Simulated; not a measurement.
# C: B on a C site

Aim: put B on a C site into a supercell of C, relax it, and see where its spin, its levels and any extra charge sit.

Method: DFT PBE, scalar-relativistic, plane waves, PAW.

## (1) Starting point

The structure is cubic, space group Fd-3m (No. 227). Conventional cell: a = 3.567 Å, b = 3.567 Å, c = 3.567 Å, α = 90.00°, β = 90.00°, γ = 90.00°. C (site symmetry -43m) has 4 C at 1.54 Å as nearest neighbours.

Coordinates:

```cif
data_structure
_symmetry_space_group_name_H-M 'Fd-3m:1'
_symmetry_Int_Tables_number 227
_cell_length_a 3.5667
_cell_length_b 3.5667
_cell_length_c 3.5667
_cell_angle_alpha 90.000
_cell_angle_beta 90.000
_cell_angle_gamma 90.000
_cell_volume 45.37
loop_
_atom_site_label
_atom_site_type_symbol
_atom_site_symmetry_multiplicity
_atom_site_Wyckoff_symbol
_atom_site_fract_x
_atom_site_fract_y
_atom_site_fract_z
_atom_site_occupancy
C1 C 8 a 0.00000 0.00000 0.00000 1
```

The runs take a perfect supercell of 54 atoms; the defect goes to fractional position (0.000, 0.000, 0.000).

## (2) The perfect supercell

input.yaml reads:

```yaml
crystal:
  lattice:
    - [0.0, 5.35011, 5.35011]
    - [5.35011, 0.0, 5.35011]
    - [5.35011, 5.35011, 0.0]
  atoms:
    - { symbol: C, position: [0.0, 0.0, 0.0] }
    - { symbol: C, position: [0.0, 0.0, 0.333333] }
    - { symbol: C, position: [0.0, 0.0, 0.666667] }
    - { symbol: C, position: [0.0, 0.333333, 0.0] }
    - { symbol: C, position: [0.0, 0.333333, 0.333333] }
    - { symbol: C, position: [0.0, 0.333333, 0.666667] }
    - { symbol: C, position: [0.0, 0.666667, 0.0] }
    - { symbol: C, position: [0.0, 0.666667, 0.333333] }
    - { symbol: C, position: [0.0, 0.666667, 0.666667] }
    - { symbol: C, position: [0.333333, 0.0, 0.0] }
    - { symbol: C, position: [0.333333, 0.0, 0.333333] }
    - { symbol: C, position: [0.333333, 0.0, 0.666667] }
    - { symbol: C, position: [0.333333, 0.333333, 0.0] }
    - { symbol: C, position: [0.333333, 0.333333, 0.333333] }
    - { symbol: C, position: [0.333333, 0.333333, 0.666667] }
    - { symbol: C, position: [0.333333, 0.666667, 0.0] }
    - { symbol: C, position: [0.333333, 0.666667, 0.333333] }
    - { symbol: C, position: [0.333333, 0.666667, 0.666667] }
    - { symbol: C, position: [0.666667, 0.0, 0.0] }
    - { symbol: C, position: [0.666667, 0.0, 0.333333] }
    - { symbol: C, position: [0.666667, 0.0, 0.666667] }
    - { symbol: C, position: [0.666667, 0.333333, 0.0] }
    - { symbol: C, position: [0.666667, 0.333333, 0.333333] }
    - { symbol: C, position: [0.666667, 0.333333, 0.666667] }
    - { symbol: C, position: [0.666667, 0.666667, 0.0] }
    - { symbol: C, position: [0.666667, 0.666667, 0.333333] }
    - { symbol: C, position: [0.666667, 0.666667, 0.666667] }
    - { symbol: C, position: [0.083333, 0.083333, 0.083333] }
    - { symbol: C, position: [0.083333, 0.083333, 0.416667] }
    - { symbol: C, position: [0.083333, 0.083333, 0.75] }
    - { symbol: C, position: [0.083333, 0.416667, 0.083333] }
    - { symbol: C, position: [0.083333, 0.416667, 0.416667] }
    - { symbol: C, position: [0.083333, 0.416667, 0.75] }
    - { symbol: C, position: [0.083333, 0.75, 0.083333] }
    - { symbol: C, position: [0.083333, 0.75, 0.416667] }
    - { symbol: C, position: [0.083333, 0.75, 0.75] }
    - { symbol: C, position: [0.416667, 0.083333, 0.083333] }
    - { symbol: C, position: [0.416667, 0.083333, 0.416667] }
    - { symbol: C, position: [0.416667, 0.083333, 0.75] }
    - { symbol: C, position: [0.416667, 0.416667, 0.083333] }
    - { symbol: C, position: [0.416667, 0.416667, 0.416667] }
    - { symbol: C, position: [0.416667, 0.416667, 0.75] }
    - { symbol: C, position: [0.416667, 0.75, 0.083333] }
    - { symbol: C, position: [0.416667, 0.75, 0.416667] }
    - { symbol: C, position: [0.416667, 0.75, 0.75] }
    - { symbol: C, position: [0.75, 0.083333, 0.083333] }
    - { symbol: C, position: [0.75, 0.083333, 0.416667] }
    - { symbol: C, position: [0.75, 0.083333, 0.75] }
    - { symbol: C, position: [0.75, 0.416667, 0.083333] }
    - { symbol: C, position: [0.75, 0.416667, 0.416667] }
    - { symbol: C, position: [0.75, 0.416667, 0.75] }
    - { symbol: C, position: [0.75, 0.75, 0.083333] }
    - { symbol: C, position: [0.75, 0.75, 0.416667] }
    - { symbol: C, position: [0.75, 0.75, 0.75] }
basis:
  ecutwfc: 420
  fft_grid_basis: typed
kpoints:
  mp_grid: { grid: [2, 2, 2] }
hamiltonian:
  xc: pbe
  pseudopotentials: { kind: paw }
scf:
  occupations: { method: gaussian, width: 0.05 }
output:
  forces: true
  stress: false
  eigenvalues: true
  bader: false
  write_density: true
  volumetric_format: npy
```

Run with:

```sh
$ dft run input.yaml --threads 4 --pin off --max-ram 10240MiB --backend cpu --events-out ev --progress --plain --runs-dir out
```

Log (excerpt; [...] marks lines left out):

```text
Warning: the atoms were moved onto the symmetric positions of the space group found under crystal.symmetry.tolerance 1.0e-5 (fractional; no operation is sought that the atoms, as they stand in a round, miss by more than twice it, and no atom is moved by as much as it), and the run uses [...]
Warning: RAYON_NUM_THREADS=4 ignored (pool sized by the plan → 4); use --threads N
[...]
Pseudopotentials: kind: paw
Pseudopotential: C, paw, valence charge 4, recommended cutoff 420 eV (normal), C.paw
Functional definition: PBE
[...]
Crystal: 54 atoms, lattice volume = 306.280 Å³
Basis set: ecut = 420 eV, 5961 PW (Γ), exchange–correlation on 108×108×108 points (8 copies of the dense FFT grid, shifted against one another)
Bands: 162, of which v1, the nominal top of the filled ones, is band 108 counted from 1 (107 counted from 0)
Symmetry: 1296 space group operations
[...]
k-points: 3 of 8
[...]
SCF iter   1: F=—  HF=-13543.358318 eV  |F-HF|=—  |Δ(HF+E_count)|=         —  Δρ=1.89e-3  dr2=3.87e-3  ethr=1.77e-3  ⟨swp⟩=5.0  Hψ=1922  notcnv=0  defer=80
[...]
SCF iter   6: F=-13543.363422 eV  HF=-13543.363422 eV  |F-HF|=1.35e-10  |Δ(HF+E_count)|=  7.13e-10  Δρ=2.17e-7  dr2=5.41e-11  ethr=3.81e-12  ⟨swp⟩=5.0  Hψ=1348  notcnv=0
[...]
SCF converged after 6 iterations
Free energy (F): -13543.363422 eV
[...]
E sigma→0 (E₀):  -13543.363422 eV
Fermi energy:    15.399133 eV
[...]
--- Forces (eV/Å), atoms counted from 1 ---
  atom   1  C     -0.00000000    -0.00000000     0.00000000
  atom   2  C     -0.00000000    -0.00000000     0.00000000
  atom   3  C     -0.00000000    -0.00000000     0.00000000
  atom   4  C     -0.00000000    -0.00000000     0.00000000
  atom   5  C     -0.00000000    -0.00000000     0.00000000
  atom   6  C     -0.00000000    -0.00000000     0.00000000
  atom   7  C     -0.00000000    -0.00000000     0.00000000
  atom   8  C     -0.00000000    -0.00000000     0.00000000
[...]
--- Band table (eV) ---
[...]
```

It took 1.4 s on 4 threads of AMD EPYC 9R45 (Zen 5), shared host; peak memory 1.1 GiB.

## (3) Relaxing the defect cell


input.yaml reads:

```yaml
crystal:
  lattice:
    - [0.0, 5.35011, 5.35011]
    - [5.35011, 0.0, 5.35011]
    - [5.35011, 5.35011, 0.0]
  atoms:
    - { symbol: B, position: [0.0010297581, -0.004206503, 0.0138371697], spin: 0.5 }
    - { symbol: C, position: [0.0010723805, -0.0029540194, 0.3331857677] }
    - { symbol: C, position: [-0.0050789964, -4.93811e-05, 0.6760888643] }
    - { symbol: C, position: [0.0062874202, 0.3311262496, -0.0017501175] }
    - { symbol: C, position: [0.0, 0.333333, 0.333333] }
    - { symbol: C, position: [0.0016975304, 0.3294098518, 0.6641485628] }
    - { symbol: C, position: [0.0078983463, 0.6678508966, -0.006906259] }
    - { symbol: C, position: [-0.0023007639, 0.6707284979, 0.3302854457] }
    - { symbol: C, position: [0.0, 0.666667, 0.666667] }
    - { symbol: C, position: [0.3231938779, -0.0027336301, 0.0065099834] }
    - { symbol: C, position: [0.333333, 0.0, 0.333333] }
    - { symbol: C, position: [0.3363484985, -0.006895693, 0.6747183416] }
    - { symbol: C, position: [0.333333, 0.333333, 0.0] }
    - { symbol: C, position: [0.333333, 0.333333, 0.333333] }
    - { symbol: C, position: [0.333333, 0.333333, 0.666667] }
    - { symbol: C, position: [0.3320745885, 0.6617090394, -0.0018691965] }
    - { symbol: C, position: [0.333333, 0.666667, 0.333333] }
    - { symbol: C, position: [0.333333, 0.666667, 0.666667] }
    - { symbol: C, position: [0.6694356492, -0.0012029444, -0.0047163885] }
    - { symbol: C, position: [0.6638430116, 0.0017523281, 0.3350722206] }
    - { symbol: C, position: [0.666667, 0.0, 0.666667] }
    - { symbol: C, position: [0.6639605523, 0.3348987332, 0.0073879286] }
    - { symbol: C, position: [0.666667, 0.333333, 0.333333] }
    - { symbol: C, position: [0.666667, 0.333333, 0.666667] }
    - { symbol: C, position: [0.666667, 0.666667, 0.0] }
    - { symbol: C, position: [0.666667, 0.666667, 0.333333] }
    - { symbol: C, position: [0.666667, 0.666667, 0.666667] }
    - { symbol: C, position: [0.0912468552, 0.0857573208, 0.0730885659], spin: 0.5 }
    - { symbol: C, position: [0.083333, 0.083333, 0.416667] }
    - { symbol: C, position: [0.0898529202, 0.0829220099, 0.7418606605], spin: 0.5 }
    - { symbol: C, position: [0.083333, 0.416667, 0.083333] }
    - { symbol: C, position: [0.083333, 0.416667, 0.416667] }
    - { symbol: C, position: [0.085802479, 0.4251254946, 0.7478490455] }
    - { symbol: C, position: [0.0815131363, 0.7467699585, 0.0843554569], spin: 0.5 }
    - { symbol: C, position: [0.0902696842, 0.7519953183, 0.4091623288] }
    - { symbol: C, position: [0.083271023, 0.7451872263, 0.7511253627] }
    - { symbol: C, position: [0.416667, 0.083333, 0.083333] }
    - { symbol: C, position: [0.416667, 0.083333, 0.416667] }
    - { symbol: C, position: [0.41056238, 0.0891687498, 0.7461639099] }
    - { symbol: C, position: [0.416667, 0.416667, 0.083333] }
    - { symbol: C, position: [0.416667, 0.416667, 0.416667] }
    - { symbol: C, position: [0.416667, 0.416667, 0.75] }
    - { symbol: C, position: [0.4203315621, 0.7407885232, 0.0848727518] }
    - { symbol: C, position: [0.416667, 0.75, 0.416667] }
    - { symbol: C, position: [0.4210128981, 0.7443130925, 0.7468554882] }
    - { symbol: C, position: [0.7452672196, 0.090334136, 0.0830886215], spin: 0.5 }
    - { symbol: C, position: [0.739023292, 0.0822006132, 0.42630806] }
    - { symbol: C, position: [0.7473657149, 0.0865987943, 0.7570506339] }
    - { symbol: C, position: [0.7485378728, 0.4153836103, 0.0881752408] }
    - { symbol: C, position: [0.75, 0.416667, 0.416667] }
    - { symbol: C, position: [0.7494047944, 0.4203988952, 0.7489789016] }
    - { symbol: C, position: [0.7476344041, 0.7514182459, 0.0862831852] }
    - { symbol: C, position: [0.7438455864, 0.7574424455, 0.4150346593] }
    - { symbol: C, position: [0.75, 0.75, 0.75] }
magnetization:
  spin_polarized: true
basis:
  ecutwfc: 420
  fft_grid_basis: typed
kpoints:
  mp_grid: { grid: [2, 2, 2] }
hamiltonian:
  xc: pbe
  pseudopotentials: { kind: paw }
scf:
  occupations: { method: gaussian, width: 0.05 }
output:
  forces: true
  stress: false
  eigenvalues: false
  bader: false
  write_density: false
  volumetric_format: npy
  populations: true
relax:
  adjacent_minimum: "off"
  max_steps: 25
  f_tol: 0.05
```

Run with:

```sh
$ dft run input.yaml --threads 4 --pin off --max-ram 10240MiB --backend cpu --events-out ev --progress --plain --runs-dir out
```

Log:

```text
settings of this run that can trade accuracy for cost: output.eigenvalues: false. Do not mix this run's numbers with those of runs without the same settings; the input reference describes each key
Warning: RAYON_NUM_THREADS=4 ignored (pool sized by the plan → 4); use --threads N
Engine: dft, x86_64-unknown-linux-gnu
[... 1 set-up line as earlier in the session ...]
Pseudopotential: B, paw, valence charge 3, recommended cutoff 420 eV (normal), B.paw
[... 2 set-up lines as earlier in the session ...]
  parameter kappa = 0.804
  parameter beta = 0.06672455060314922
  exchange = pbe_x(kappa = kappa, mu = beta*pi^2/3)
  correlation = pbe_c(beta = beta)
Crystal: 54 atoms, lattice volume = 306.280 Å³
Basis set: ecut = 420 eV, 5961 PW (Γ), exchange–correlation on 108×108×108 points (8 copies of the dense FFT grid, shifted against one another)
Bands: 163, of which v1, the nominal top of the filled ones, is band 108 counted from 1 (107 counted from 0)
Symmetry: 1 space group operations
Space group: P1 (ITA 1), of the structure as read, at distance tolerance 6.7e-5 Å
Magnetic group: BNS 1.1 (UNI 1), of the structure as read, at distance tolerance 6.7e-5 Å
k-points: 8
Non-local potential: B, projectors of the file, l = 0: 2, l = 1: 2, l = 2: 1
Non-local potential: C, projectors of the file, l = 0: 2, l = 1: 2, l = 2: 1
PAW form: soft (Blöchl's): semilocal exchange-correlation on the pseudo side does not see the compensation charge
PAW one-centre angular grid: B, 110 points (default); XC on 64 Gauss nodes
PAW one-centre angular grid: C, 110 points (default); XC on 64 Gauss nodes
Initial density: superposition of atomic densities (chi_scale 0.1, normalization cell, long waves kept (reshape's long-wave potential 0.10 eV rms))
Starting moments: Σ|m| = 2.5 μB on 5 of 54 sites
Initial wavefunctions: pseudopotential atomic-orbital guess
Functional: x = pbe(κ = 0.804, μ = 0.2195149727645171), c = pbe(β = 0.06672455060314922)
SCF iter   1: F=—  HF=-13460.757948 eV  |F-HF|=—  |Δ(HF+E_count)|=         —  Δρ=7.44e-2 (↑6.91e-2 ↓7.44e-2)  dr2=4.81e1  dr2_m=3.51e-1  M=0.250 μB ∫|m|=0.490 μB  β_m=0.30  ethr=3.10e-3  ⟨swp⟩=5.3  Hψ=11048  notcnv=0  defer=404
preconditioner: auto → Resta (q_TF=auto, 2.572 Å⁻¹)  ε∞=4.3  [insulator: Δε(μ)=0.075 eV  Ē_g=17.145 eV  σ=0.050 eV  W_gap=0.71  n_scr=88 (ndim 8)  ℏωp=31.1 eV  f_vac=0.000  D(μ)=1.83/eV (n_scr^D=8)  ε∞_Penn≈4.3]
spin=Collinear: Resta preconditioning applied to the charge; magnetization (m = ρ↑ − ρ↓) channel mixes plain (no charge-response kernel on spin).
SCF iter   2: F=—  HF=-13453.519655 eV  |F-HF|=—  |Δ(HF+E_count)|=    7.24e0  Δρ=5.37e-2 (↑5.04e-2 ↓5.37e-2)  dr2=2.52e1  dr2_m=1.74e-1  M=0.250 μB ∫|m|=0.426 μB  β_m=0.30  ethr=3.10e-3  ⟨swp⟩=3.0  Hψ=4821  notcnv=0  defer=793
SCF iter   3: F=—  HF=-13445.483400 eV  |F-HF|=—  |Δ(HF+E_count)|=    8.04e0  Δρ=1.11e-2 (↑1.11e-2 ↓7.77e-3)  dr2=7.46e-1  dr2_m=7.41e-2  M=0.426 μB ∫|m|=0.506 μB  β_m=0.30  ethr=3.10e-3  ⟨swp⟩=3.2  Hψ=3728  notcnv=0  defer=793
SCF iter   4: F=—  HF=-13445.567249 eV  |F-HF|=—  |Δ(HF+E_count)|=   8.38e-2  Δρ=6.53e-3 (↑6.53e-3 ↓5.32e-3)  dr2=1.26e-1  dr2_m=4.88e-2  M=0.262 μB ∫|m|=0.361 μB  β_m=0.30  ethr=3.47e-4  ⟨swp⟩=2.0  Hψ=3104  notcnv=0  defer=796
SCF iter   5: F=—  HF=-13445.675372 eV  |F-HF|=—  |Δ(HF+E_count)|=   1.08e-1  Δρ=4.00e-3 (↑3.76e-3 ↓4.00e-3)  dr2=2.44e-2  dr2_m=2.76e-2  M=0.242 μB ∫|m|=0.322 μB  β_m=0.30  ethr=5.84e-5  ⟨swp⟩=2.4  Hψ=3347  notcnv=0  defer=796
SCF iter   6: F=—  HF=-13445.722826 eV  |F-HF|=—  |Δ(HF+E_count)|=   4.75e-2  Δρ=2.53e-3 (↑2.40e-3 ↓2.53e-3)  dr2=2.62e-3  dr2_m=1.55e-2  M=0.229 μB ∫|m|=0.292 μB  β_m=0.30  ethr=1.14e-5  ⟨swp⟩=2.0  Hψ=3622  notcnv=0  defer=796
SCF iter   7: F=—  HF=-13445.733105 eV  |F-HF|=—  |Δ(HF+E_count)|=   1.03e-2  Δρ=1.79e-3 (↑1.79e-3 ↓1.78e-3)  dr2=2.72e-4  dr2_m=8.89e-3  M=0.214 μB ∫|m|=0.266 μB  β_m=0.30  ethr=1.22e-6  ⟨swp⟩=2.0  Hψ=3724  notcnv=0  defer=796
Mixer restart at iter 7: flushing history
[... 127 lines left out ...]
    - { symbol: C, position: [0.6664989866870861, 0.6665195419669105, 0.6669600593916523] }
    - { symbol: C, position: [0.08556820229515183, 0.0855695507529722, 0.08500266837601629] }
    - { symbol: C, position: [0.08313919002137599, 0.08314638861126922, 0.41680107464324145] }
    - { symbol: C, position: [0.08566150804431852, 0.08563601114970379, 0.7431325625901026] }
    - { symbol: C, position: [0.08299063269495344, 0.41696805776844703, 0.08312119968390552] }
    - { symbol: C, position: [0.08312249925883447, 0.4169455951671633, 0.4168149834792039] }
    - { symbol: C, position: [0.08333557684694273, 0.4163319085823183, 0.7503663489635631] }
    - { symbol: C, position: [0.08550235047092553, 0.743970303286855, 0.08503168329259264] }
    - { symbol: C, position: [0.08326559653914034, 0.7501119380580146, 0.4165515555987607] }
    - { symbol: C, position: [0.08332349230211994, 0.7500158065522309, 0.7503806160372389] }
    - { symbol: C, position: [0.4169559211804922, 0.08300013234301473, 0.0831147304194193] }
    - { symbol: C, position: [0.41695040565394953, 0.083121981493045, 0.4168168116840475] }
    - { symbol: C, position: [0.41632672938949045, 0.08334796086481389, 0.7503591437587792] }
    - { symbol: C, position: [0.41694189040168567, 0.4169563613047182, 0.08312003881290336] }
    - { symbol: C, position: [0.41658724684410237, 0.4165932254454278, 0.41696586546487957] }
    - { symbol: C, position: [0.41659201806217955, 0.4166003777226632, 0.7502274686756278] }
    - { symbol: C, position: [0.4162050096074146, 0.7500799152684539, 0.08367519567445425] }
    - { symbol: C, position: [0.4165729242595314, 0.7498682967561184, 0.41697933866737424] }
    - { symbol: C, position: [0.41629695638372277, 0.7500072418329738, 0.7503835306431008] }
    - { symbol: C, position: [0.743951511290313, 0.0854973656556382, 0.08503159309695868] }
    - { symbol: C, position: [0.7501005386793795, 0.08328177783243823, 0.4165418307352297] }
    - { symbol: C, position: [0.7500028640798322, 0.0833354820712961, 0.7503745184700569] }
    - { symbol: C, position: [0.7500651162373628, 0.4162149390411114, 0.0836701002462854] }
    - { symbol: C, position: [0.7498609491309166, 0.416580979014742, 0.41696729773108443] }
    - { symbol: C, position: [0.7499962481766236, 0.41630250703951077, 0.7503802670435002] }
    - { symbol: C, position: [0.7500534664927716, 0.7500678611242768, 0.08367459755598705] }
    - { symbol: C, position: [0.7500791930608818, 0.7500947851577172, 0.41656044509186174] }
    - { symbol: C, position: [0.7498846697350364, 0.7499005120975734, 0.7503430634704681] }
--- Löwdin populations: 54 sites ---
  site symbol       q [e]    m [muB]
     0      B      3.0332    -0.0000
     1      C      3.9706    -0.0000
     2      C      3.9713    -0.0000
     3      C      3.9728    -0.0000
     4      C      3.9817    -0.0000
     5      C      3.9714    -0.0000
     6      C      3.9728    -0.0000
     7      C      3.9707    -0.0000
     8      C      3.9819    -0.0000
     9      C      3.9728    -0.0000
    10      C      3.9817    -0.0000
    11      C      3.9715    -0.0000
    12      C      3.9822     0.0000
    13      C      3.9817    -0.0000
    14      C      3.9819     0.0000
    15      C      3.9728    -0.0000
    16      C      3.9816    -0.0000
    17      C      3.9819     0.0000
    18      C      3.9727    -0.0000
    19      C      3.9707    -0.0000
    20      C      3.9819    -0.0000
    21      C      3.9728    -0.0000
    22      C      3.9816    -0.0000
    23      C      3.9819     0.0000
    24      C      3.9824    -0.0000
    25      C      3.9816    -0.0000
    26      C      3.9819    -0.0000
    27      C      4.0664    -0.0000
    28      C      3.9785    -0.0000
    29      C      4.0563    -0.0001
    30      C      3.9795    -0.0000
    31      C      3.9785    -0.0000
    32      C      3.9799    -0.0000
    33      C      4.0668    -0.0000
    34      C      3.9806    -0.0000
    35      C      3.9800    -0.0000
    36      C      3.9795    -0.0000
    37      C      3.9785    -0.0000
    38      C      3.9799    -0.0000
    39      C      3.9796    -0.0000
    40      C      3.9823    -0.0000
    41      C      3.9814    -0.0000
    42      C      3.9809    -0.0000
    43      C      3.9823    -0.0000
    44      C      3.9800    -0.0000
    45      C      4.0669    -0.0000
    46      C      3.9806    -0.0000
    47      C      3.9800    -0.0000
    48      C      3.9809    -0.0000
    49      C      3.9823    -0.0000
    50      C      3.9800    -0.0000
    51      C      3.9809    -0.0000
    52      C      3.9806    -0.0000
    53      C      3.9825     0.0000
  spilling = 0.003498 (of n_electrons = 215.000000)
settings of this run that can trade accuracy for cost: output.eigenvalues: false. Do not mix this run's numbers with those of runs without the same settings; the input reference describes each key
```

Wall time 38 s (4 threads of AMD EPYC 9R45 (Zen 5), shared host); peak memory 1.8 GiB.

```
step  energy from step 1 (eV)  largest force component (eV/Å)
   1                    0.000                           3.462
   2                   -1.326                           1.589
   3                   -1.663                           0.096
   4                   -1.665                           0.033
   5                   -1.665                           0.028
   6                   -1.665                           0.043
   7                   -1.665                           0.027
   8                   -1.665                           0.018
```

(Part 1 of 3 ends here.)
